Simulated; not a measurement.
**Al3Pt2: a line through a two-coordinate scan**

How does the energy of Al₃Pt₂ (P-3m1, No. 164; 5 atoms in the cell) vary with strain +e along z and -e/2 along x and y, at amplitude of mode 14 (319 cm⁻¹) = −0.262 Å?

Computed with an electronic-structure code (DFT PBE, scalar-relativistic, plane waves, PAW, unless a step's input says otherwise).

5 further runs of the same task are left out: 5 set aside as unsound or not needed.

### Step 1. Starting point

The structure is trigonal, space group P-3m1 (No. 164). Conventional cell: a = 4.242 Å, b = 4.242 Å, c = 5.232 Å, α = 90.00°, β = 90.00°, γ = 120.00°. Al (site symmetry -3m) has 6 Pt at 2.60 Å as nearest neighbours. Al (site symmetry 3m) has 5 Pt at 2.51 to 2.72 Å as nearest neighbours. Around Pt (site symmetry 3m) lie 8 Al at 2.51 to 2.72 Å.

Structure file:

```
Al Pt
1.0
     4.24175    0.00000    0.00000
    -2.12088    3.67347    0.00000
     0.00000    0.00000    5.23156
Al Pt
3 2
Direct
  0.00000 0.00000 0.00000
  0.33333 0.66667 0.64690
  0.66667 0.33333 0.35310
  0.33333 0.66667 0.16688
  0.66667 0.33333 0.83312
```

It goes back to an entry of the Materials Project, which need not be the stable form.

It is the result of an earlier relaxation at this level (volume 16.30 Å³/atom; gap on the mesh: none (metal)).

### Step 2. Plan of the line

The energy is mapped over a normal mode and a strain (zone-centre modes of the cell shown) (x along [1 0 0], y along [1 2 0], z along [0 0 1] of the conventional cell).

The axes are (1) amplitude of mode 14 (319 cm⁻¹), largest displacement in the unstrained cell: 11 values from −0.262 Å; (2) strain +e along z and -e/2 along x and y: 7 values from −7.00 %.

Nothing else is relaxed (the pattern is fixed in fractional coordinates). Energies count from the relaxed high-symmetry cell. Points are written as (first, second).

The modes come from a phonon run on the reference cell, made beforehand.

Displacement patterns for an amplitude of 1 (Å):

| atom | x1 | y1 | z1 |
| --- | --- | --- | --- |
| Al1 | 0.000 | 1.000 | 0.000 |
| Al2 | 0.000 | -0.156 | 0.000 |
| Al3 | 0.000 | -0.156 | 0.000 |
| Pt4 | 0.000 | -0.048 | 0.000 |
| Pt5 | 0.000 | -0.048 | 0.000 |

### Step 3. Grid point (−0.262 Å, −7.00 %)

Contents of input.yaml:

```yaml
crystal:
  lattice:
    - [4.3902156112, 0.0, 0.0]
    - [-2.1951078056, 3.8020382474, 0.0]
    - [0.0, 0.0, 4.8653519824]
  atoms:
    - { symbol: Al, position: [-0.0356611352, -0.0713222704, 0.0] }
    - { symbol: Al, position: [0.3388804468, 0.6777608936, 0.6469027883] }
    - { symbol: Al, position: [0.6722137801, 0.3444275602, 0.3530972117] }
    - { symbol: Pt, position: [0.3350322245, 0.6700644491, 0.1668829328] }
    - { symbol: Pt, position: [0.6683655579, 0.3367311157, 0.8331170672] }
basis:
  ecutwfc: 420
kpoints:
  mp_grid: { grid: [12, 12, 8] }
hamiltonian:
  xc: pbe
  pseudopotentials: { kind: paw }
scf:
  occupations: { method: gaussian, width: 0.15 }
output:
  forces: true
  stress: true
  eigenvalues: true
```

Run with:

```
$ dft run input.yaml --threads 4 --pin off --max-ram 8192MiB --backend cpu --events-out ev --progress --plain --runs-dir out
```

Output (excerpt; [...] marks lines left out):

```text
Warning: RAYON_NUM_THREADS=4 ignored (pool sized by the plan → 4); use --threads N
[...]
Pseudopotentials: kind: paw
Pseudopotential: Al, paw, valence charge 3, recommended cutoff 420 eV (normal), Al.paw
Pseudopotential: Pt, paw, valence charge 18, recommended cutoff 420 eV (normal), Pt.paw
Functional definition: PBE
[...]
Crystal: 5 atoms, lattice volume = 81.211 Å³
Basis set: ecut = 420 eV, 1583 PW (Γ), exchange–correlation on 60×60×72 points (8 copies of the dense FFT grid, shifted against one another)
Bands: 28, of which v1, the nominal top of the filled ones, is band 23 counted from 1 (22 counted from 0)
Symmetry: 2 space group operations
Space group: Cm (ITA 8), of the structure as read, at distance tolerance 4.3e-5 Å
k-points: 320 of 1152 (time reversal used)
[...]
SCF iter   1: F=—  HF=-26662.670749 eV  |F-HF|=—  |Δ(HF+E_count)|=         —  Δρ=4.28e-3  dr2=1.83e-2  ethr=1.77e-3  ⟨swp⟩=6.2  Hψ=40413  notcnv=0
[...]
SCF iter   8: F=-26662.668271 eV  HF=-26662.668271 eV  |F-HF|=5.86e-9  |Δ(HF+E_count)|=   2.31e-8  Δρ=3.66e-6  dr2=1.40e-8  ethr=2.22e-10  ⟨swp⟩=4.5  Hψ=32045  notcnv=0
[...]
SCF converged after 8 iterations
Free energy (F): -26662.668271 eV
[...]
E sigma→0 (E₀):  -26662.661403 eV
Entropy (-TS):   -0.013737 eV (-2.747 meV/atom)
Fermi energy:    13.382381 eV
[...]
--- Forces (eV/Å), atoms counted from 1 ---
  atom   1  Al     0.00000000     2.42339956     0.08585961
  atom   2  Al     0.00000000    -0.33923565     0.61220275
  atom   3  Al     0.00000000    -0.43818653    -0.58207994
  atom   4  Pt     0.00000000    -0.38814450    -0.82612903
  atom   5  Pt     0.00000000    -1.25785395     0.71017517
[...]
--- Stress (GPa, compression-positive) ---
       -3.540344      -0.000000      -0.000000
       -0.000000      -0.778321       0.974470
       -0.000000       0.974468      23.255811
  P = ⅓ Tr σ = 6.3124 GPa (63.124 kbar)
--- Band table (eV; the first three rows and the last of 320) ---
  k-point 0: bands = ["-85.5797", "-85.5720", "-39.9217", "-39.8857", "-39.8487", "-39.8420", "-39.7231", "-39.7176", "2.5579", "6.5068", "7.5472", "7.7876", "8.1536", "8.4046", "8.4643", "9.4513", "9.5034", "10.5170", "10.5299", "11.1136", "11.5878", "14.2626", "14.3294", "15.7026", [...]
[...]
```

It took 34 s on 4 threads of Arm Neoverse N1, shared host; peak memory 0.76 GiB.

Energy on the map's scale: 0.801 eV.

### Step 4. A run with other settings

input.yaml, as its differences from that of step 3:

```diff
@@ -14,3 +14,3 @@
 kpoints:
-  mp_grid: { grid: [12, 12, 8] }
+  mp_grid: { grid: [6, 6, 4] }
 hamiltonian:
@@ -20,5 +20,7 @@
   occupations: { method: gaussian, width: 0.15 }
+  convergence: { dr2_threshold: 0.0001 }
+  initial_density: { chi_scale: 0.3 }
 output:
   forces: true
+  eigenvalues: true
   stress: true
-  eigenvalues: true
```

Run with:

```
$ dft run input.yaml --threads 4 --pin off --max-ram 8192MiB --backend cpu --events-out ev --progress --plain --runs-dir out
```

Output (excerpt; [...] marks lines left out):

```text
Warning: scf.convergence.dr2_threshold = 1e-4 eV is looser than this run's default, which is 1e-7 eV or tighter. The error in the forces grows as the threshold's square root, so leave the key out unless less accurate forces are enough
Warning: output.stress: scf.convergence.dr2_threshold = 1e-4 eV is looser than the 5e-10 eV advised for a printed stress (1e-10 eV for each atom of the cell: 5). What an SCF threshold leaves in a stress goes as its square root, and in the free energy as the threshold itself, and one [...]
Warning: RAYON_NUM_THREADS=4 ignored (pool sized by the plan → 4); use --threads N
[...]
Pseudopotentials: kind: paw
Pseudopotential: Al, paw, valence charge 3, recommended cutoff 420 eV (normal), Al.paw
Pseudopotential: Pt, paw, valence charge 18, recommended cutoff 420 eV (normal), Pt.paw
Functional definition: PBE
[...]
Crystal: 5 atoms, lattice volume = 81.211 Å³
Basis set: ecut = 420 eV, 1583 PW (Γ), exchange–correlation on 60×60×72 points (8 copies of the dense FFT grid, shifted against one another)
Bands: 28, of which v1, the nominal top of the filled ones, is band 23 counted from 1 (22 counted from 0)
Symmetry: 2 space group operations
Space group: Cm (ITA 8), of the structure as read, at distance tolerance 4.3e-5 Å
k-points: 47 of 144 (time reversal used)
[...]
SCF iter   1: F=—  HF=-26667.713817 eV  |F-HF|=—  |Δ(HF+E_count)|=         —  Δρ=1.41e-1  dr2=2.51e1  ethr=3.10e-3  ⟨swp⟩=6.5  Hψ=5905  notcnv=0
[...]
SCF iter   7: F=-26662.725347 eV  HF=-26662.725346 eV  |F-HF|=3.83e-7  |Δ(HF+E_count)|=   4.67e-8  Δρ=3.45e-5  dr2=1.66e-6  ethr=3.92e-8  ⟨swp⟩=9.6  Hψ=5600  notcnv=0
[...]
SCF converged after 7 iterations
Free energy (F): -26662.725347 eV
[...]
E sigma→0 (E₀):  -26662.720808 eV
Entropy (-TS):   -0.009078 eV (-1.816 meV/atom)
Fermi energy:    13.486032 eV
[...]
--- Forces (eV/Å), atoms counted from 1 ---
  atom   1  Al     0.00000000     2.41772764     0.08873735
  atom   2  Al     0.00000000    -0.35222959     0.60290769
  atom   3  Al     0.00000000    -0.44980842    -0.57520380
  atom   4  Pt     0.00000000    -0.38159787    -0.80295030
  atom   5  Pt     0.00000000    -1.23409084     0.68651001
[...]
--- Stress (GPa, compression-positive) ---
       -3.299858      -0.000000      -0.000000
       -0.000000      -0.547341       1.027191
       -0.000000       1.027190      22.830643
  P = ⅓ Tr σ = 6.3278 GPa (63.278 kbar)
--- Band table (eV; the first three rows and the last of 47) ---
[... band rows left out ...]
[...]
```

Wall time 5.1 s (4 threads of Arm Neoverse N1, shared host); peak memory 0.36 GiB.

### Step 5. A look at that input

This run ends as converged, with warnings (force scf threshold loose, stress scf threshold loose). Its log warns: «scf.convergence.dr2_threshold = 1e-4 eV is looser than this run's default, which is 1e-7 eV or tighter. The error in the forces grows as the threshold's square root ...»

Look at the input: scf.convergence.dr2_threshold is 0.0001. The threshold is looser than the default, so the loop may stop short of self-consistency.

To undo it: delete scf.convergence.dr2_threshold (the default then holds).

| run | ending | energy change | pressure (GPa) | gap (eV) | force (eV/Å) | cycles | time |
| --- | --- | --- | --- | --- | --- | --- | --- |
| step 3 | converged | 0 | 6.3 | 0.00 | 2.42 | 8 | 34 s |
| altered | converged | -11.4 meV/atom | 6.3 | 0.00 | 2.42 | 7 | 5.1 s |

Changing the k-point mesh, convergence setting and start moves the energy by -11.4 meV/atom. The energy is not variational in the mesh, so the sign tells nothing. Of the settings changed, the mesh is the one that moves energies this far. Cost: 7 SCF cycles against 8, 5.1 s against 34 s.

### Step 6. Grid point (−0.262 Å, −4.67 %)

input.yaml, as its differences from that of step 3:

```diff
@@ -2,5 +2,5 @@
   lattice:
-    - [4.3902156112, 0.0, 0.0]
-    - [-2.1951078056, 3.8020382474, 0.0]
-    - [0.0, 0.0, 4.8653519824]
+    - [4.3407991747, 0.0, 0.0]
+    - [-2.1703995873, 3.759242358, 0.0]
+    - [0.0, 0.0, 4.98724736]
   atoms:
```

Run with:

```
$ dft run input.yaml --threads 4 --pin off --max-ram 8192MiB --backend cpu --events-out ev --progress --plain --runs-dir out
```

Output (excerpt; [...] marks lines left out):

```text
Warning: RAYON_NUM_THREADS=4 ignored (pool sized by the plan → 4); use --threads N
[...]
Pseudopotentials: kind: paw
Pseudopotential: Al, paw, valence charge 3, recommended cutoff 420 eV (normal), Al.paw
Pseudopotential: Pt, paw, valence charge 18, recommended cutoff 420 eV (normal), Pt.paw
Functional definition: PBE
[...]
Crystal: 5 atoms, lattice volume = 81.382 Å³
Basis set: ecut = 420 eV, 1595 PW (Γ), exchange–correlation on 60×60×72 points (8 copies of the dense FFT grid, shifted against one another)
Bands: 28, of which v1, the nominal top of the filled ones, is band 23 counted from 1 (22 counted from 0)
Symmetry: 2 space group operations
Space group: Cm (ITA 8), of the structure as read, at distance tolerance 4.3e-5 Å
k-points: 320 of 1152 (time reversal used)
[...]
SCF iter   1: F=—  HF=-26662.922494 eV  |F-HF|=—  |Δ(HF+E_count)|=         —  Δρ=4.31e-3  dr2=1.89e-2  ethr=1.77e-3  ⟨swp⟩=6.2  Hψ=40178  notcnv=0
[...]
SCF iter   7: F=-26662.920036 eV  HF=-26662.920036 eV  |F-HF|=8.19e-9  |Δ(HF+E_count)|=   5.10e-8  Δρ=5.95e-6  dr2=4.80e-8  ethr=2.22e-10  ⟨swp⟩=8.3  Hψ=38509  notcnv=0
[...]
SCF converged after 7 iterations
Free energy (F): -26662.920036 eV
[...]
E sigma→0 (E₀):  -26662.913633 eV
Entropy (-TS):   -0.012807 eV (-2.561 meV/atom)
Fermi energy:    13.343989 eV
[...]
--- Forces (eV/Å), atoms counted from 1 ---
  atom   1  Al     0.00000000     2.58297685     0.09680078
  atom   2  Al    -0.00000000    -0.35769072     0.33284469
  atom   3  Al    -0.00000000    -0.44438530    -0.30471605
  atom   4  Pt    -0.00000000    -0.43803488    -0.42777653
  atom   5  Pt    -0.00000000    -1.34286565     0.30278803
[...]
--- Stress (GPa, compression-positive) ---
       -1.995554       0.000000       0.000000
        0.000000       0.719211       1.121392
        0.000000       1.121392      14.494324
  P = ⅓ Tr σ = 4.4060 GPa (44.060 kbar)
--- Band table (eV; the first three rows and the last of 320) ---
[... band rows left out ...]
[...]
```

It took 29 s on 4 threads of Arm Neoverse N1, shared host; peak memory 0.76 GiB.

That is 0.549 eV from the zero.

### Step 7. Grid point (−0.262 Å, −2.33 %)

input.yaml, as its differences from that of step 6:

```diff
@@ -2,5 +2,5 @@
   lattice:
-    - [4.3407991747, 0.0, 0.0]
-    - [-2.1703995873, 3.759242358, 0.0]
-    - [0.0, 0.0, 4.98724736]
+    - [4.2911706504, 0.0, 0.0]
+    - [-2.1455853252, 3.7162627952, 0.0]
+    - [0.0, 0.0, 5.1096658938]
   atoms:
@@ -24 +24,5 @@
   eigenvalues: true
+  write_density: true
+  write_potential: true
+  elf: true
+  volumetric_format: npy
```

Run with:

```
$ dft run input.yaml --threads 4 --pin off --max-ram 8192MiB --backend cpu --events-out ev --progress --plain --runs-dir out
```

Output (excerpt; [...] marks lines left out):

```text
[...]
SCF converged after 7 iterations
Free energy (F): -26663.049974 eV
[...]
E sigma→0 (E₀):  -26663.044063 eV
Entropy (-TS):   -0.011822 eV (-2.364 meV/atom)
Fermi energy:    13.352347 eV
[...]
--- Forces (eV/Å), atoms counted from 1 ---
  atom   1  Al     0.00000000     2.74636955     0.10825536
  atom   2  Al     0.00000000    -0.37374632     0.11616162
  atom   3  Al     0.00000000    -0.44807412    -0.09034584
  atom   4  Pt     0.00000000    -0.49257563    -0.08114904
  atom   5  Pt     0.00000000    -1.43195788    -0.05297922
[...]
--- Stress (GPa, compression-positive) ---
       -0.137937      -0.000000      -0.000000
       -0.000000       2.536720       1.264807
       -0.000000       1.264806       7.302859
  P = ⅓ Tr σ = 3.2339 GPa (32.339 kbar)
--- Band table (eV; the first three rows and the last of 320) ---
  k-point 0: bands = ["-85.6305", "-85.6233", "-39.9535", "-39.9158", "-39.9073", "-39.8670", "-39.7843", "-39.7787", "2.5205", "6.4313", "7.4450", "7.6979", "8.0242", "8.3628", "8.4264", "9.4021", "9.4606", "10.5767", "10.5929", "10.8458", "11.3518", "14.5489", "14.6099", "16.0459", [...]
[...]
```

It took 39 s on 4 threads of Arm Neoverse N1, shared host; peak memory 0.78 GiB.

Axes a, b and c in the maps are those of this run's conventional cell (a, b, c = 7.433, 4.291, 5.110 Å).

Density in a lattice plane of the grid's cell (edges 7.43 and 5.11 Å, at 0.000 of the third edge), which holds Al and Pt.

Ten even steps from ' ' (0.02 e/Å³) to '@' (11.35 e/Å³):
```
                            ::==**==::          
                          ..==%%@@%%--          
                          ..--##@@##--          
                            ..--==--..          
                                                
                                                
                                                
                                                
                                                
            ..--==--..                          
            --##@@##--                          
          ..==%%@@%%--                          
            ::==**==..                          
              ......          ......            
```
Columns run along the first of these edges and rows up along the second, over one cell in 24 and 14 even steps from the bottom left corner. Atoms in the plane (fractional): Al at (0.04, 0.00), Al at (0.66, 0.35), Al at (0.33, 0.65), Pt at (0.66, 0.83), Pt at (0.33, 0.17).

ELF in the same plane.

Ten even steps from '0' (0.01) to '9' (0.69):
```
000366544443347998644672
113676666665458999855664
345667643477558999855554
223455200059756787655532
011233012038865555555310
000133100047888888864200
000136888888788889863100
001257888888873000232100
012455555556881020033210
224664678755784000244322
347865899975576434554443
125975899984356666554554
001675689863344444444662
120375456543334565434661
```
Columns run along the first of these edges and rows up along the second, over one cell in 24 and 14 even steps from the bottom left corner. Atoms in the plane (fractional): Al at (0.04, 0.00), Al at (0.66, 0.35), Al at (0.33, 0.65), Pt at (0.66, 0.83), Pt at (0.33, 0.17).

Both are smooth fields of the valence electrons: close to the nuclei they are not physical.

The highest ELF values outside the cores: 0.71 on the Al–Pt line, 1.0 Å from Al; 0.64 beside Al, off the lines to its neighbours, 1.1 Å from Al.

That is 0.419 eV from the zero.

### Step 8. Point (−0.262 Å, 0.00 %)

input.yaml, as its differences from that of step 7:

```diff
@@ -2,5 +2,5 @@
   lattice:
-    - [4.2911706504, 0.0, 0.0]
-    - [-2.1455853252, 3.7162627952, 0.0]
-    - [0.0, 0.0, 5.1096658938]
+    - [4.2417542138, 0.0, 0.0]
+    - [-2.1208771069, 3.6734669057, 0.0]
+    - [0.0, 0.0, 5.2315612714]
   atoms:
@@ -24,5 +24 @@
   eigenvalues: true
-  write_density: true
-  write_potential: true
-  elf: true
-  volumetric_format: npy
```

Run with:

```
$ dft run input.yaml --threads 4 --pin off --max-ram 8192MiB --backend cpu --events-out ev --progress --plain --runs-dir out
```

Output (excerpt; [...] marks lines left out):

```text
Warning: RAYON_NUM_THREADS=4 ignored (pool sized by the plan → 4); use --threads N
[...]
Pseudopotentials: kind: paw
Pseudopotential: Al, paw, valence charge 3, recommended cutoff 420 eV (normal), Al.paw
Pseudopotential: Pt, paw, valence charge 18, recommended cutoff 420 eV (normal), Pt.paw
Functional definition: PBE
[...]
Crystal: 5 atoms, lattice volume = 81.518 Å³
Basis set: ecut = 420 eV, 1595 PW (Γ), exchange–correlation on 60×60×72 points (8 copies of the dense FFT grid, shifted against one another)
Bands: 28, of which v1, the nominal top of the filled ones, is band 23 counted from 1 (22 counted from 0)
Symmetry: 2 space group operations
Space group: Cm (ITA 8), of the structure as read, at distance tolerance 4.3e-5 Å
k-points: 320 of 1152 (time reversal used)
[...]
SCF iter   1: F=—  HF=-26663.078607 eV  |F-HF|=—  |Δ(HF+E_count)|=         —  Δρ=4.14e-3  dr2=1.94e-2  ethr=1.77e-3  ⟨swp⟩=6.1  Hψ=40045  notcnv=0
[...]
SCF iter   6: F=-26663.076351 eV  HF=-26663.076351 eV  |F-HF|=2.39e-8  |Δ(HF+E_count)|=   2.02e-8  Δρ=8.94e-6  dr2=8.50e-8  ethr=2.22e-10  ⟨swp⟩=9.3  Hψ=45607  notcnv=0
[...]
SCF converged after 6 iterations
Free energy (F): -26663.076351 eV
[...]
E sigma→0 (E₀):  -26663.070279 eV
Entropy (-TS):   -0.012144 eV (-2.429 meV/atom)
Fermi energy:    13.388842 eV
[...]
--- Forces (eV/Å), atoms counted from 1 ---
  atom   1  Al     0.00000000     2.91078849     0.11974035
  atom   2  Al    -0.00000000    -0.38695417    -0.05089446
  atom   3  Al     0.00000000    -0.44955955     0.07457737
  atom   4  Pt     0.00000000    -0.54968059     0.21929871
  atom   5  Pt    -0.00000000    -1.52451670    -0.36267150
[...]
--- Stress (GPa, compression-positive) ---
        1.896460      -0.000000       0.000000
       -0.000000       4.527986       1.401312
        0.000000       1.401313       1.701997
  P = ⅓ Tr σ = 2.7088 GPa (27.088 kbar)
--- Band table (eV; the first three rows and the last of 320) ---
[... band rows left out ...]
[...]
```

Run time: 26 s. Hardware: 4 threads of Arm Neoverse N1, shared host; peak memory 0.76 GiB.

Energy on the map's scale: 0.393 eV.

### Step 9. Changing settings: eigensolver.kind davidson, ecutwfc left out

input.yaml, as its differences from that of step 8:

```diff
@@ -11,4 +11,2 @@
     - { symbol: Pt, position: [0.6683655579, 0.3367311157, 0.8331170672] }
-basis:
-  ecutwfc: 420
 kpoints:
@@ -20,5 +18,6 @@
   occupations: { method: gaussian, width: 0.15 }
+  eigensolver: { kind: davidson }
 output:
   forces: true
+  eigenvalues: true
   stress: true
-  eigenvalues: true
```

Run with:

```
$ dft run input.yaml --threads 4 --pin off --max-ram 8192MiB --backend cpu --events-out ev --progress --plain --runs-dir out
```

Output (excerpt; [...] marks lines left out):

```text
Warning: RAYON_NUM_THREADS=4 ignored (pool sized by the plan → 4); use --threads N
[...]
Pseudopotentials: kind: paw
Pseudopotential: Al, paw, valence charge 3, recommended cutoff 420 eV (normal), Al.paw
Pseudopotential: Pt, paw, valence charge 18, recommended cutoff 420 eV (normal), Pt.paw
Functional definition: PBE
[...]
Crystal: 5 atoms, lattice volume = 81.518 Å³
Basis set: ecut = 420 eV, 1595 PW (Γ), exchange–correlation on 60×60×72 points (8 copies of the dense FFT grid, shifted against one another)
Bands: 28, of which v1, the nominal top of the filled ones, is band 23 counted from 1 (22 counted from 0)
Symmetry: 2 space group operations
Space group: Cm (ITA 8), of the structure as read, at distance tolerance 4.3e-5 Å
k-points: 320 of 1152 (time reversal used)
[...]
the search or the solves at the SCF's close seem to have found levels that the self-consistency loop had missed (the run counts 1). By its estimate they hold under 1e-12 electrons; where the run keeps them, the occupations were computed again with them
[...]
SCF converged after 7 iterations
Free energy (F): -26663.076351 eV
[...]
E sigma→0 (E₀):  -26663.070279 eV
Entropy (-TS):   -0.012144 eV (-2.429 meV/atom)
Fermi energy:    13.388839 eV
[...]
--- Forces (eV/Å), atoms counted from 1 ---
  atom   1  Al     0.00000000     2.91079995     0.11971827
  atom   2  Al    -0.00000000    -0.38695713    -0.05091825
  atom   3  Al     0.00000000    -0.44956742     0.07460196
  atom   4  Pt     0.00000000    -0.54970553     0.21926542
  atom   5  Pt    -0.00000000    -1.52451689    -0.36269046
[...]
--- Stress (GPa, compression-positive) ---
        1.896405      -0.000000       0.000000
       -0.000000       4.528072       1.401339
        0.000000       1.401340       1.701936
  P = ⅓ Tr σ = 2.7088 GPa (27.088 kbar)
--- Band table (eV; the first three rows and the last of 320) ---
[... band rows left out ...]
[...]
```

Run time: 45 s. Hardware: 4 threads of Arm Neoverse N1, shared host; peak memory 0.6 GiB.

| run | ending | energy change | pressure (GPa) | gap (eV) | force (eV/Å) | cycles | time |
| --- | --- | --- | --- | --- | --- | --- | --- |
| step 8 | converged | 0 | 2.7 | 0.00 | 2.91 | 6 | 26 s |
| variant | converged | 0.0 meV/atom | 2.7 | 0.00 | 2.91 | 7 | 45 s |

With the changed solver the energy agrees within 0.5 meV/atom. Cost: 7 SCF cycles against 6, 45 s against 26 s.

(Continued in part 2 of 2.)
